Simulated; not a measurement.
# MnPt3: convergence and cost, part 2 of 4

This session on MnPt3 sets out to see how the mixing preconditioner moves the results.

DFT PBEsol, scalar-relativistic, plane waves, PAW. Earlier steps stand in the parts before.

### Step 4. Mixing preconditioner: kerker

Contents of input.yaml:

```yaml
crystal:
  lattice:
    - [3.897, 0.0, 0.0]
    - [0.0, 3.897, 0.0]
    - [0.0, 0.0, 3.897]
  atoms:
    - { symbol: Mn, position: [0.0, 0.0, 0.0], spin: 4.11 }
    - { symbol: Pt, position: [0.0, 0.5, 0.5], spin: 0.16 }
    - { symbol: Pt, position: [0.5, 0.0, 0.5], spin: 0.16 }
    - { symbol: Pt, position: [0.5, 0.5, 0.0], spin: 0.16 }
basis:
  ecutwfc: 420
kpoints:
  mp_grid: { grid: [12, 12, 12] }
hamiltonian:
  xc: pbesol
scf:
  occupations: { method: gaussian, width: 0.1 }
  mixing: { preconditioner: kerker }
  max_iter: 120
  lower_state_search: "off"
  initial_density: { chi_scale: 0, normalization: atom }
output:
  forces: true
  stress: true
  eigenvalues: true
  populations: true
magnetization:
  spin_polarized: true
```

Started as:

```console
dft run input.yaml --threads 1 --pin off --max-ram 2560MiB --backend cpu --events-out ev --progress --plain --runs-dir out
```

Standard output:

```text
Warning: RAYON_NUM_THREADS=1 ignored (pool sized by the plan → 1); use --threads N
Engine: dft, x86_64-unknown-linux-gnu
Pseudopotentials: kind: paw
Pseudopotential: Mn, paw, valence charge 15, recommended cutoff 420 eV (normal), Mn.paw
Pseudopotential: Pt, paw, valence charge 18, recommended cutoff 420 eV (normal), Pt.paw
Functional definition: PBEsol
  exchange = pbesol_x
  correlation = pbesol_c
Crystal: 4 atoms, lattice volume = 59.182 Å³
Basis set: ecut = 420 eV, 1189 PW (Γ), exchange–correlation on 54×54×54 points (8 copies of the dense FFT grid, shifted against one another)
Bands: 45, of which v1, the nominal top of the filled ones, is band 35 counted from 1 (34 counted from 0)
Symmetry: 48 space group operations
Space group: Pm-3m (ITA 221), of the structure as read, at distance tolerance 3.9e-5 Å
Magnetic group: BNS 221.92 (UNI 1594), of the structure as read, at distance tolerance 3.9e-5 Å
k-points: 84 of 1728
Non-local potential: Mn, projectors of the file, l = 0: 3, l = 1: 2, l = 2: 3, l = 3: 1
Non-local potential: Pt, projectors of the file, l = 0: 3, l = 1: 2, l = 2: 2, l = 3: 1
PAW form: soft (Blöchl's): semilocal exchange-correlation on the pseudo side does not see the compensation charge
PAW frozen core: Mn, regenerated for the run's functional, and the local potential with it (the file was generated under x = pbe(κ = 0.804, μ = 0.2195149727645171), c = pbe(β = 0.06672455060314922))
PAW frozen core: Pt, regenerated for the run's functional, and the local potential with it (the file was generated under x = pbe(κ = 0.804, μ = 0.2195149727645171), c = pbe(β = 0.06672455060314922))
PAW one-centre angular grid: Mn, 590 points (default); XC on 64 Gauss nodes
PAW one-centre angular grid: Pt, 590 points (default); XC on 64 Gauss nodes
Initial density: superposition of atomic densities (neutral atoms: chi_scale 0, normalization atom)
Starting moments: Σ|m| = 4.59 μB on 4 of 4 sites
Initial wavefunctions: pseudopotential atomic-orbital guess
Functional: x = pbesol(κ = 0.804, μ = 0.12345679012345678), c = pbesol(β = 0.046)
spin=Collinear: Kerker preconditioning applied to the charge; magnetization (m = ρ↑ − ρ↓) channel mixes plain (no charge-response kernel on spin).
SCF iter   1: F=—  HF=-41024.735142 eV  |F-HF|=—  |Δ(HF+E_count)|=         —  Δρ=1.55e-1 (↑7.08e-2 ↓1.55e-1)  dr2=4.03e1  dr2_m=1.67e0  M=3.488 μB ∫|m|=3.532 μB  β_m=0.30  ethr=3.10e-3  ⟨swp⟩=5.4  Hψ=24283  notcnv=0  defer=111
SCF iter   2: F=—  HF=-41022.570008 eV  |F-HF|=—  |Δ(HF+E_count)|=    2.17e0  Δρ=9.81e-2 (↑9.81e-2 ↓4.44e-2)  dr2=9.79e0  dr2_m=5.24e-1  M=3.474 μB ∫|m|=3.575 μB  β_m=0.30  ethr=3.10e-3  ⟨swp⟩=3.1  Hψ=14709  notcnv=0  defer=556
SCF iter   3: F=—  HF=-41021.690571 eV  |F-HF|=—  |Δ(HF+E_count)|=   8.79e-1  Δρ=2.87e-2 (↑2.46e-2 ↓2.87e-2)  dr2=1.56e0  dr2_m=7.40e-2  M=4.143 μB ∫|m|=4.236 μB  β_m=1.00  ethr=3.10e-3  ⟨swp⟩=2.6  Hψ=13329  notcnv=0  defer=610
SCF iter   4: F=—  HF=-41021.376704 eV  |F-HF|=—  |Δ(HF+E_count)|=   3.14e-1  Δρ=1.31e-2 (↑1.31e-2 ↓8.68e-3)  dr2=5.65e-2  dr2_m=3.97e-2  M=4.199 μB ∫|m|=4.364 μB  β_m=0.30  ethr=2.26e-3  ⟨swp⟩=2.2  Hψ=11922  notcnv=0  defer=605
SCF iter   5: F=—  HF=-41021.417793 eV  |F-HF|=—  |Δ(HF+E_count)|=   4.11e-2  Δρ=9.66e-3 (↑3.93e-3 ↓9.66e-3)  dr2=4.42e-2  dr2_m=1.73e-2  M=4.177 μB ∫|m|=4.349 μB  β_m=0.30  ethr=8.20e-5  ⟨swp⟩=2.0  Hψ=12585  notcnv=0  defer=622
SCF iter   6: F=—  HF=-41021.434540 eV  |F-HF|=—  |Δ(HF+E_count)|=   1.67e-2  Δρ=6.59e-3 (↑3.66e-3 ↓6.59e-3)  dr2=7.68e-3  dr2_m=1.39e-2  M=4.188 μB ∫|m|=4.368 μB  β_m=0.30  ethr=6.41e-5  ⟨swp⟩=1.0  Hψ=6938  notcnv=0  defer=622
Mixer restart at iter 6: flushing history
spin-set hold released at iteration 6 (site moments contracting): the magnetisation degrees of freedom join the quasi-Newton model from the next iteration; the mixer history was flushed
SCF iter   7: F=—  HF=-41021.443699 eV  |F-HF|=—  |Δ(HF+E_count)|=   9.16e-3  Δρ=5.14e-3 (↑5.14e-3 ↓3.90e-3)  dr2=9.06e-4  dr2_m=1.09e-2  M=4.200 μB ∫|m|=4.384 μB  β_m=0.65  ethr=1.11e-5  ⟨swp⟩=2.0  Hψ=10083  notcnv=0  defer=622
SCF iter   8: F=—  HF=-41021.454868 eV  |F-HF|=—  |Δ(HF+E_count)|=   1.12e-2  Δρ=3.42e-3 (↑5.78e-4 ↓3.42e-3)  dr2=7.34e-3  dr2_m=1.87e-3  M=4.196 μB ∫|m|=4.391 μB  β_m=0.75  ethr=1.31e-6  ⟨swp⟩=2.0  Hψ=12982  notcnv=0  defer=622
SCF iter   9: F=—  HF=-41021.455588 eV  |F-HF|=—  |Δ(HF+E_count)|=   7.20e-4  Δρ=4.59e-4 (↑1.36e-4 ↓4.59e-4)  dr2=2.37e-4  dr2_m=3.16e-5  M=4.199 μB ∫|m|=4.403 μB  β_m=0.87  ethr=1.31e-6  ⟨swp⟩=2.0  Hψ=11638  notcnv=0  defer=622
SCF iter  10: F=—  HF=-41021.455603 eV  |F-HF|=—  |Δ(HF+E_count)|=   1.48e-5  Δρ=1.07e-4 (↑1.07e-4 ↓8.72e-5)  dr2=1.84e-5  dr2_m=2.34e-6  M=4.196 μB ∫|m|=4.401 μB  β_m=0.90  ethr=3.44e-7  ⟨swp⟩=1.1  Hψ=7258  notcnv=0  defer=622
SCF iter  11: F=—  HF=-41021.455615 eV  |F-HF|=—  |Δ(HF+E_count)|=   1.18e-5  Δρ=3.70e-5 (↑3.70e-5 ↓3.40e-5)  dr2=9.81e-7  dr2_m=3.19e-7  M=4.195 μB ∫|m|=4.400 μB  β_m=0.95  ethr=2.66e-8  ⟨swp⟩=2.0  Hψ=9143  notcnv=0  defer=622
SCF iter  12: F=-41021.455615 eV  HF=-41021.455615 eV  |F-HF|=7.31e-9  |Δ(HF+E_count)|=   3.60e-8  Δρ=8.89e-6 (↑8.89e-6 ↓6.08e-6)  dr2=1.53e-8  dr2_m=2.76e-8  M=4.194 μB ∫|m|=4.399 μB  ethr=1.45e-10  ⟨swp⟩=8.6  Hψ=35204  notcnv=0
SCF 1 converged in 12 iterations: F = -41021.455615 eV  dr2 = 1.53e-8
SCF converged after 12 iterations
Magnetization: 4.1939 μB (36.5970 up, 32.4030 down)
Absolute magnetization: 4.4010 μB (∫|ρ↑−ρ↓|, with the PAW one-centre terms)
Spin contamination: 0.2153 ħ² per cell (⟨S²⟩ above its minimum at these occupations)
Per-site moments (μB) at R_I (Å): [(3.7343433535703077, 1.1366829895921402), (0.14528457907118397, 1.1366829895921402), (0.14528457907118358, 1.1366829895921402), (0.14528457907118342, 1.1366829895921402)]
Free energy (F): -41021.455615 eV
Harris-Foulkes:  -41021.455615 eV  (|F-HF|=7.31e-9)
Internal energy: -41021.440164 eV  (E = F + TS)
E sigma→0 (E₀):  -41021.447890 eV
Entropy (-TS):   -0.015450 eV (-3.863 meV/atom)
Fermi energy:    21.340774 eV
--- Per-component energies (eV) ---
  E_band       = -636.670634
  E_kinetic    = 2215.027282
  E_local      = -6253.633877  (includes V_loc(G=0)·N_el)
  E_nonlocal   = 855.642845
  E_hartree    = 2386.716156
  E_xc         = -893.666290
  E_vxc        = -1051.991851  (∫ρ·V_xc dr)
  E_paw        = -29222.225585  (= ΣΔE_a)
  E_vpaw       = -1175.155030  (= ΣTr[D̂ρ^β])
  E_aug_tail   = 0.000526  (compensation charges beyond the density's cutoff)
  E_ewald      = -10110.331814
  E_core_change = 1.030594  (= ΣΔE_core)
  E_smearing   = -0.015450  (= −TS)
  E_closure    = -0.000000  (closes the sum)
  Σ components = -41021.455615   (vs F -41021.455615, Δ=0.00e0)
--- Forces (eV/Å), atoms counted from 1 ---
  atom   1  Mn     0.00000000     0.00000000     0.00000000
  atom   2  Pt     0.00000000    -0.00000000    -0.00000000
  atom   3  Pt     0.00000000    -0.00000000    -0.00000000
  atom   4  Pt     0.00000000    -0.00000000    -0.00000000
  max |Σ_I F_I| component: 2.04e-28 eV/Å
--- Stress (GPa, compression-positive) ---
       -4.428739       0.000000       0.000000
        0.000000      -4.428739       0.000000
        0.000000       0.000000      -4.428739
  P = ⅓ Tr σ = -4.4287 GPa (-44.287 kbar)
--- Band table (eV; the first three rows and the last of 168) ---
  k-point 0 ↑: bands = ["-77.2111", "-77.1746", "-77.1746", "-59.3588", "-31.5693", "-31.5693", "-31.5693", "-31.3294", "-31.3294", "-31.3294", "-31.2271", "-31.2271", "-31.2271", "-28.2185", "-28.2185", "-28.2185", "11.4913", "14.3213", "14.9350", "14.9350", "15.1432", "15.1432", "15.1432", "17.9897", "17.9897", "17.9897", "19.7562", "19.7562", "20.9776", "20.9776", "21.1796", "21.1796", "21.1796", "21.4556", "21.9172", "21.9172", "21.9172", "23.0447", "23.0447", "23.0447", "29.7177", "29.7177", "31.4838", "32.3179", "32.3179"]
  k-point 1 ↑: bands = ["-77.2105", "-77.1752", "-77.1746", "-59.3588", "-31.5660", "-31.5660", "-31.5637", "-31.3303", "-31.3303", "-31.3296", "-31.2331", "-31.2295", "-31.2295", "-28.2190", "-28.2187", "-28.2187", "11.5821", "14.3802", "14.9625", "15.0075", "15.1766", "15.1967", "15.1967", "17.9369", "18.0263", "18.0263", "19.7024", "19.7755", "20.8896", "20.8896", "20.8908", "20.9433", "21.1787", "21.3748", "21.5578", "21.5578", "21.9174", "22.6037", "23.6467", "23.6467", "29.6618", "29.9012", "31.5931", "32.3743", "32.3743"]
  k-point 2 ↑: bands = ["-77.2089", "-77.1768", "-77.1746", "-59.3588", "-31.5566", "-31.5566", "-31.5474", "-31.3332", "-31.3332", "-31.3303", "-31.2506", "-31.2359", "-31.2359", "-28.2204", "-28.2192", "-28.2192", "11.8499", "14.5479", "15.0363", "15.2184", "15.2742", "15.3562", "15.3562", "17.7867", "18.1342", "18.1342", "19.5449", "19.8321", "20.1514", "20.1514", "20.6462", "20.8180", "21.1581", "21.1581", "21.1651", "21.1762", "21.5847", "21.9181", "24.6666", "24.6666", "29.5074", "29.8141", "32.2898", "32.2898", "32.5672"]
  k-point 83 ↓: bands = ["-77.0887", "-77.0887", "-77.0887", "-55.3232", "-31.5953", "-31.3853", "-31.3853", "-31.3853", "-31.1601", "-31.1601", "-31.0908", "-31.0908", "-31.0908", "-24.2623", "-24.2623", "-24.2623", "14.6497", "14.6497", "14.6497", "14.8361", "17.5530", "17.5530", "17.5530", "18.5683", "18.5683", "18.5683", "19.3290", "19.3290", "20.8950", "20.9781", "20.9781", "20.9781", "21.5939", "21.5939", "21.5939", "23.2941", "23.2941", "23.2941", "23.6859", "23.6859", "27.2944", "27.2944", "27.2944", "29.6522", "36.1002"]
--- Löwdin populations: 4 sites ---
  site symbol       q [e]    m [muB]
     0     Mn     14.4670     3.8383
     1     Pt     17.9534     0.1384
     2     Pt     17.9534     0.1384
     3     Pt     17.9534     0.1384
  spilling = 0.009753 (of n_electrons = 69.000000)
```

It took 27 s on 1 thread of Intel Xeon Platinum 8124M at 3.00GHz (Skylake/Cascade Lake), shared host; peak memory 0.58 GiB.

Result: -10255.3620 eV/atom at zero smearing, pressure -4.43 GPa and no gap on the mesh. Site moments in spheres: Mn +3.73, Pt +0.15 (×3) μB; cell moment 4.19 μB.

(Part 2 of 4 ends here.)
